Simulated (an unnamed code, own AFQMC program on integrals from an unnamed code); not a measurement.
# GaBr+ (doublet): quantum Monte Carlo beside coupled cluster, cc-pVDZ

How near does AFQMC come to the top of the ladder for GaBr+ (doublet)?

Program: unnamed code, Gaussian basis, and an in-house AFQMC program on its integrals; all values are calculated. Level of theory: cc-pVDZ, frozen cores. These are calculated values, not measurements.

The runs, in order: PBE (unrestricted); r2SCAN (unrestricted); PBE0 (unrestricted); B3LYP (unrestricted); wB97M-V (unrestricted); B2PLYP (unrestricted); CCSD(T) on UHF; CCSDT(Q) on UHF; CCSD(T) on UHF; MP2 on UHF; Phaseless AFQMC, CISD trial on UHF; Phaseless AFQMC, single-determinant trial on UHF; Free-projection AFQMC, CISD trial on UHF.

3 further runs of the same task are left out: 3 that didn't finish.

## (1) The geometry

The geometry is a PBE0/def2-TZVP stationary point (not a proven minimum) of the parent state, kept for this charge and spin. No spin-orbit coupling is included. The filled d shell of Ga, Br may be among the frozen orbitals whatever the setting's name suggests; the logs give the count.

2 atoms, charge 1, spin multiplicity 2.

Atoms are counted from 1 here; the program's logs count them from 0.

Bond lengths: Ga1–Br2 2.533 Å.

## (2) PBE (unrestricted)

Input file in.yaml:

```yaml
crystal:
  periodic: [false, false, false]
  atoms:
    - {symbol: Ga, position_ang: [0.000000, 0.000000, 0.000000]}
    - {symbol: Br, position_ang: [0.000000, 0.000000, 2.532600]}
basis:
  gaussian: {orbitals: cc-pVDZ}
total_charge: 1
magnetization: {spin_polarized: true, initial_magnetization: 1}
hamiltonian: {xc: {name: PBE}}
output: {orbitals: {seedname: orbitals}}
```

Launch:

```bash
$ dft run in.yaml --threads 1 --pin off --events-out ev --progress --plain --max-ram 1843MiB
```

Standard output:

```text
Functional definition: PBE
  name "PBE"
  cite "Perdew, Burke & Ernzerhof, Phys. Rev. Lett. 77, 3865 (1996) doi:10.1103/PhysRevLett.77.3865"
  parent pbe
  parameter kappa = 0.804
  parameter beta = 0.06672455060314922
  exchange = pbe_x(kappa = kappa, mu = beta*pi^2/3)
  correlation = pbe_c(beta = beta)
636 factors; integrals over basis functions are off by at most 6.5e-4 eV
mean field evaluation 1: about -122388.6440 eV, gradient 2.9e1 eV
mean field evaluation 2: about -122252.5701 eV, gradient 9.5e1 eV
mean field evaluation 4: about -122393.9116 eV, gradient 1.4e1 eV
mean field evaluation 8: about -122396.2129 eV, gradient 5.1e0 eV
mean field evaluation 16: about -122396.4015 eV, gradient 7.7e-6 eV
mean field evaluation 32: about -122396.3853 eV, gradient 6.1e-1 eV
mean field -122396.40152205 eV, -4497.9847926747 hartree, gradient 7.7e-6 eV, S^2 0.753590; 4 other end points of the search recorded, 0 dependent functions left out
reference -122396.40155274 eV, -4497.9847938024 hartree; 33, 32 occupied and 21, 22 virtual orbitals, 636 factors
Total energy: -122396.40155274 eV, -4497.9847938024 hartree
```

It took 4.2 s on 1 thread of Arm Neoverse V1, shared host.

From the report: ⟨S²⟩ of the determinant 0.754 (pure doublet: 0.75).

## (3) r2SCAN (unrestricted)

Changes to in.yaml since step 2:

```diff
@@ -9,3 +9,2 @@
 magnetization: {spin_polarized: true, initial_magnetization: 1}
-hamiltonian: {xc: {name: PBE}}
-output: {orbitals: {seedname: orbitals}}
+hamiltonian: {xc: {name: r2SCAN}}
```

The command is unchanged.

Standard output, cut to the lines that bear on the results:

```text
Functional definition: r2SCAN
  name "r2SCAN"
  cite "Furness, Kaplan, Ning, Perdew & Sun, J. Phys. Chem. Lett. 11, 8208 (2020) doi:10.1021/acs.jpclett.0c02405"
  cite "Furness, Kaplan, Ning, Perdew & Sun, J. Phys. Chem. Lett. 11, 9248 (2020) doi:10.1021/acs.jpclett.0c03077"
  parent r2scan
[...]
636 factors; integrals over basis functions are off by at most 6.5e-4 eV
[...]
mean field -122413.80337624 eV, -4498.6242990208 hartree, gradient 5.2e-6 eV, S^2 0.762840; 4 other end points of the search recorded, 0 dependent functions left out
reference -122413.80338785 eV, -4498.6242994473 hartree; 33, 32 occupied and 21, 22 virtual orbitals, 636 factors
Total energy: -122413.80338785 eV, -4498.6242994473 hartree
```

Run time: 11 s. Hardware: 1 thread of Arm Neoverse V1, shared host.

From the report: ⟨S²⟩ of the determinant 0.763 (pure doublet: 0.75).

## (4) PBE0 (unrestricted)

Changes to in.yaml since step 3:

```diff
@@ -9,2 +9,3 @@
 magnetization: {spin_polarized: true, initial_magnetization: 1}
-hamiltonian: {xc: {name: r2SCAN}}
+hamiltonian: {xc: {name: PBE0}}
+output: {orbitals: {seedname: orbitals}}
```

Launched as before.

Standard output:

```text
Functional definition: PBE0
  name "PBE0"
  cite "Adamo & Barone, J. Chem. Phys. 110, 6158 (1999) doi:10.1063/1.478522"
  cite "Perdew, Burke & Ernzerhof, Phys. Rev. Lett. 77, 3865 (1996) doi:10.1103/PhysRevLett.77.3865"
  parent pbe
  parameter a = 0.25
  parameter kappa = 0.804
  parameter beta = 0.06672455060314922
  exchange = (1 - a)*pbe_x(kappa = kappa, mu = beta*pi^2/3) + a*exact_x
  correlation = pbe_c(beta = beta)
636 factors; integrals over basis functions are off by at most 6.5e-4 eV
mean field evaluation 1: about -122393.6473 eV, gradient 2.5e1 eV
mean field evaluation 2: about -122313.7047 eV, gradient 8.9e1 eV
mean field evaluation 4: about -122399.6309 eV, gradient 3.5e0 eV
mean field evaluation 8: about -122399.7599 eV, gradient 6.2e-2 eV
mean field evaluation 16: about -122399.7600 eV, gradient 4.8e-5 eV
mean field -122399.75998992 eV, -4498.1082140922 hartree, gradient 4.6e-6 eV, S^2 0.760978; 1 other end points of the search recorded, 0 dependent functions left out
reference -122399.76001280 eV, -4498.1082149332 hartree; 33, 32 occupied and 21, 22 virtual orbitals, 636 factors
Total energy: -122399.76001280 eV, -4498.1082149332 hartree
```

It took 3.1 s on 1 thread of Arm Neoverse V1, shared host.

From the report: ⟨S²⟩ of the determinant 0.761 (pure doublet: 0.75).

## (5) B3LYP (unrestricted)

Changes to in.yaml since step 4:

```diff
@@ -9,3 +9,2 @@
 magnetization: {spin_polarized: true, initial_magnetization: 1}
-hamiltonian: {xc: {name: PBE0}}
-output: {orbitals: {seedname: orbitals}}
+hamiltonian: {xc: {name: B3LYP}}
```

Same command.

Standard output, cut to the lines that bear on the results:

```text
Functional definition: B3LYP
  name "B3LYP"
  cite "Stephens, Devlin, Chabalowski & Frisch, J. Phys. Chem. 98, 11623 (1994) doi:10.1021/j100096a001"
  cite "Becke, Phys. Rev. A 38, 3098 (1988) doi:10.1103/PhysRevA.38.3098"
  cite "Lee, Yang & Parr, Phys. Rev. B 37, 785 (1988) doi:10.1103/PhysRevB.37.785"
  cite "Vosko, Wilk & Nusair, Can. J. Phys. 58, 1200 (1980) doi:10.1139/p80-159"
[...]
636 factors; integrals over basis functions are off by at most 6.5e-4 eV
[...]
mean field -122416.97238689 eV, -4498.7407580140 hartree, gradient 9.5e-6 eV, S^2 0.756963; 4 other end points of the search recorded, 0 dependent functions left out
reference -122416.97257722 eV, -4498.7407650087 hartree; 33, 32 occupied and 21, 22 virtual orbitals, 636 factors
Total energy: -122416.97257722 eV, -4498.7407650087 hartree
```

Wall time 6 s (1 thread of Arm Neoverse V1, shared host).

From the report: ⟨S²⟩ of the determinant 0.757 (pure doublet: 0.75).

## (6) wB97M-V (unrestricted)

Changes to in.yaml since step 5:

```diff
@@ -9,2 +9,3 @@
 magnetization: {spin_polarized: true, initial_magnetization: 1}
-hamiltonian: {xc: {name: B3LYP}}
+hamiltonian: {xc: {name: wB97M-V}}
+output: {orbitals: {seedname: orbitals}}
```

The command is unchanged.

Standard output, cut to the lines that bear on the results:

```text
Functional definition: wB97M-V
  name "wB97M-V"
  cite "Mardirossian & Head-Gordon, J. Chem. Phys. 144, 214110 (2016) doi:10.1063/1.4952647"
  cite "Becke, J. Chem. Phys. 107, 8554 (1997) doi:10.1063/1.475007"
  cite "Vydrov & Van Voorhis, J. Chem. Phys. 133, 244103 (2010) doi:10.1063/1.3521275"
  # Of w^i u^j: cxij and so on, Table III.
[...]
  gx(w, u) = 1 - cx + cx01*u + cx10*w
  gss(w, u) = css00 + css04*u^4 + css10*w + css20*w^2 + css43*w^4*u^3
  gos(w, u) = cos00 + cos10*w + (cos20 + cos21*u)*w^2 + (cos60 + cos61*u)*w^6
[...]
      + integral(e_c_pw_mod_opposite_spin*gos(b97_w_opposite, b97_u_opposite)) + vv10(b, c)
636 factors; integrals over basis functions are off by at most 6.5e-4 eV
130 factors; integrals over basis functions are off by at most 1.6e-5 eV
[...]
mean field -122408.11392509 eV, -4498.4152155475 hartree, gradient 1.2e-5 eV, S^2 0.764996; 1 other end points of the search recorded, 0 dependent functions left out
reference -122408.11395941 eV, -4498.4152168085 hartree; 33, 32 occupied and 21, 22 virtual orbitals, 636 factors
Total energy: -122408.11395941 eV, -4498.4152168085 hartree
```

It took 12 s on 1 thread of Arm Neoverse V1, shared host; peak memory 0.26 GiB.

From the report: ⟨S²⟩ of the determinant 0.765 (pure doublet: 0.75).

## (7) B2PLYP (unrestricted)

Changes to in.yaml since step 6:

```diff
@@ -9,3 +9,3 @@
 magnetization: {spin_polarized: true, initial_magnetization: 1}
-hamiltonian: {xc: {name: wB97M-V}}
-output: {orbitals: {seedname: orbitals}}
+hamiltonian: {xc: {name: B2PLYP}}
+correlation: {electrons: outside_noble_gas}
```

Same command.

Standard output, cut to the lines that bear on the results:

```text
Functional definition: B2PLYP
  name "B2PLYP"
  cite "Grimme, J. Chem. Phys. 124, 034108 (2006) doi:10.1063/1.2148954"
  cite "Becke, Phys. Rev. A 38, 3098 (1988) doi:10.1103/PhysRevA.38.3098"
  cite "Lee, Yang & Parr, Phys. Rev. B 37, 785 (1988) doi:10.1103/PhysRevB.37.785"
[...]
636 factors; integrals over basis functions are off by at most 6.5e-4 eV
[...]
mean field -122390.63414113 eV, -4497.7728453349 hartree, gradient 3.2e-6 eV, S^2 0.771840; 6 other end points of the search recorded, 0 dependent functions left out
28 core orbitals not correlated: weight in the atoms' cores, before any rotation towards them, 0.996 or more for the frozen orbitals, at most 0.004 for the correlated occupied ones
reference -122390.63426101 eV, -4497.7728497406 hartree; 5, 4 occupied and 21, 22 virtual orbitals, 636 factors
second order -4.52241726 eV of doubles, -0.00000000 eV of singles
Total energy: -122391.85531367 eV, -4497.8177225981 hartree
```

It took 9.5 s on 1 thread of Arm Neoverse V1, shared host.

From the report: ⟨S²⟩ of the determinant 0.772 (pure doublet: 0.75).

## (8) CCSD(T) on UHF

Changes to in.yaml since step 7:

```diff
@@ -9,3 +9,2 @@
 magnetization: {spin_polarized: true, initial_magnetization: 1}
-hamiltonian: {xc: {name: B2PLYP}}
-correlation: {electrons: outside_noble_gas}
+correlation: {method: ccsd_t, electrons: outside_noble_gas, hamiltonian_folder: ham}
```

The command is unchanged.

Standard output, cut to the lines that bear on the results:

```text
Functional definition: HF
  name "HF"
  cite "Fock, Z. Phys. 61, 126 (1930) doi:10.1007/BF01340294"
  parent pbe
[...]
636 factors; integrals over basis functions are off by at most 6.5e-4 eV
[...]
mean field -122324.84764978 eV, -4495.3552363697 hartree, gradient 4.8e-6 eV, S^2 0.815740; 8 other end points of the search recorded, 0 dependent functions left out
determinant -122324.84764978 eV, -4495.3552363697 hartree, with singles and doubles -122329.02466656 eV, -4495.5087389052 hartree
determinant -122324.51949764 eV, -4495.3431770010 hartree, with singles and doubles -122328.63221394 eV, -4495.4943165372 hartree
determinant -122321.23485199 eV, -4495.2224684996 hartree, with singles and doubles -122324.58946395 eV, -4495.3457482154 hartree
determinant -122324.84764978 eV, -4495.3552363697 hartree, with singles and doubles -122329.02491663 eV, -4495.5087480949 hartree
determinant -122324.51949764 eV, -4495.3431770010 hartree, with singles and doubles -122328.63220168 eV, -4495.4943160866 hartree
28 core orbitals not correlated: weight in the atoms' cores, before any rotation towards them, 0.998 or more for the frozen orbitals, at most 0.002 for the correlated occupied ones
reference -122324.84764978 eV, -4495.3552363697 hartree; 5, 4 occupied and 21, 22 virtual orbitals, 636 factors
second order -3.53497464 eV of doubles, -0.00000000 eV of singles
cycle   1  -4.17726056 eV  change    6.3e-6 eV  update   3.0e-6
cycle   2  -4.17725524 eV  change    5.3e-6 eV  update   2.0e-6
perturbative correction -0.10038112 eV, -0.0036889382 hartree
Total energy: -122329.12528614 eV, -4495.5124366064 hartree
```

Wall time 13 s (1 thread of Arm Neoverse V1, shared host).

From the report: ⟨S²⟩ of the determinant 0.816 (pure doublet: 0.75); correlation -4.2776 eV; T1 0.025; largest double amplitude 0.09.

This run also writes the integrals to the folder ham.

## (9) CCSDT(Q) on UHF

Changes to in.yaml since step 8:

```diff
@@ -9,2 +9,2 @@
 magnetization: {spin_polarized: true, initial_magnetization: 1}
-correlation: {method: ccsd_t, electrons: outside_noble_gas, hamiltonian_folder: ham}
+correlation: {method: ccsdt_q, electrons: outside_noble_gas}
```

Launched as before.

Standard output, cut to the lines that bear on the results:

```text
Functional definition: HF
  name "HF"
  cite "Fock, Z. Phys. 61, 126 (1930) doi:10.1007/BF01340294"
  parent pbe
[...]
1040 factors; integrals over basis functions are off by at most 1.8e-7 eV
[...]
mean field -122324.84772493 eV, -4495.3552391315 hartree, gradient 3.4e-6 eV, S^2 0.815740; 13 other end points of the search recorded, 0 dependent functions left out
determinant -122324.84772493 eV, -4495.3552391315 hartree, with singles and doubles -122329.02473806 eV, -4495.5087415328 hartree
determinant -122324.51957762 eV, -4495.3431799400 hartree, with singles and doubles -122328.63229443 eV, -4495.4943194953 hartree
determinant -122321.23494603 eV, -4495.2224719556 hartree, with singles and doubles -122324.58955233 eV, -4495.3457514634 hartree
determinant -122324.84772493 eV, -4495.3552391315 hartree, with singles and doubles -122329.02498818 eV, -4495.5087507242 hartree
determinant -122324.51957762 eV, -4495.3431799400 hartree, with singles and doubles -122328.63228204 eV, -4495.4943190399 hartree
28 core orbitals not correlated: weight in the atoms' cores, before any rotation towards them, 0.998 or more for the frozen orbitals, at most 0.002 for the correlated occupied ones
reference -122324.84772493 eV, -4495.3552391315 hartree; 5, 4 occupied and 21, 22 virtual orbitals, 1040 factors
second order -3.53497248 eV of doubles, -0.00000000 eV of singles
cycle   1  -3.94399642 eV  change   -4.1e-1 eV  update   7.4e-2
[...]
cycle  19  -4.29899994 eV  change    7.4e-9 eV  update   5.1e-7
perturbative correction -0.01078258 eV, -0.0003962525 hartree
Total energy: -122329.15750745 eV, -4495.5136207177 hartree
```

It took 21 s on 1 thread of Arm Neoverse V1, shared host.

From the report: ⟨S²⟩ of the determinant 0.816 (pure doublet: 0.75); correlation -4.3098 eV; T1 0.027; largest double amplitude 0.10.

(Continued in part 2 of 2.)
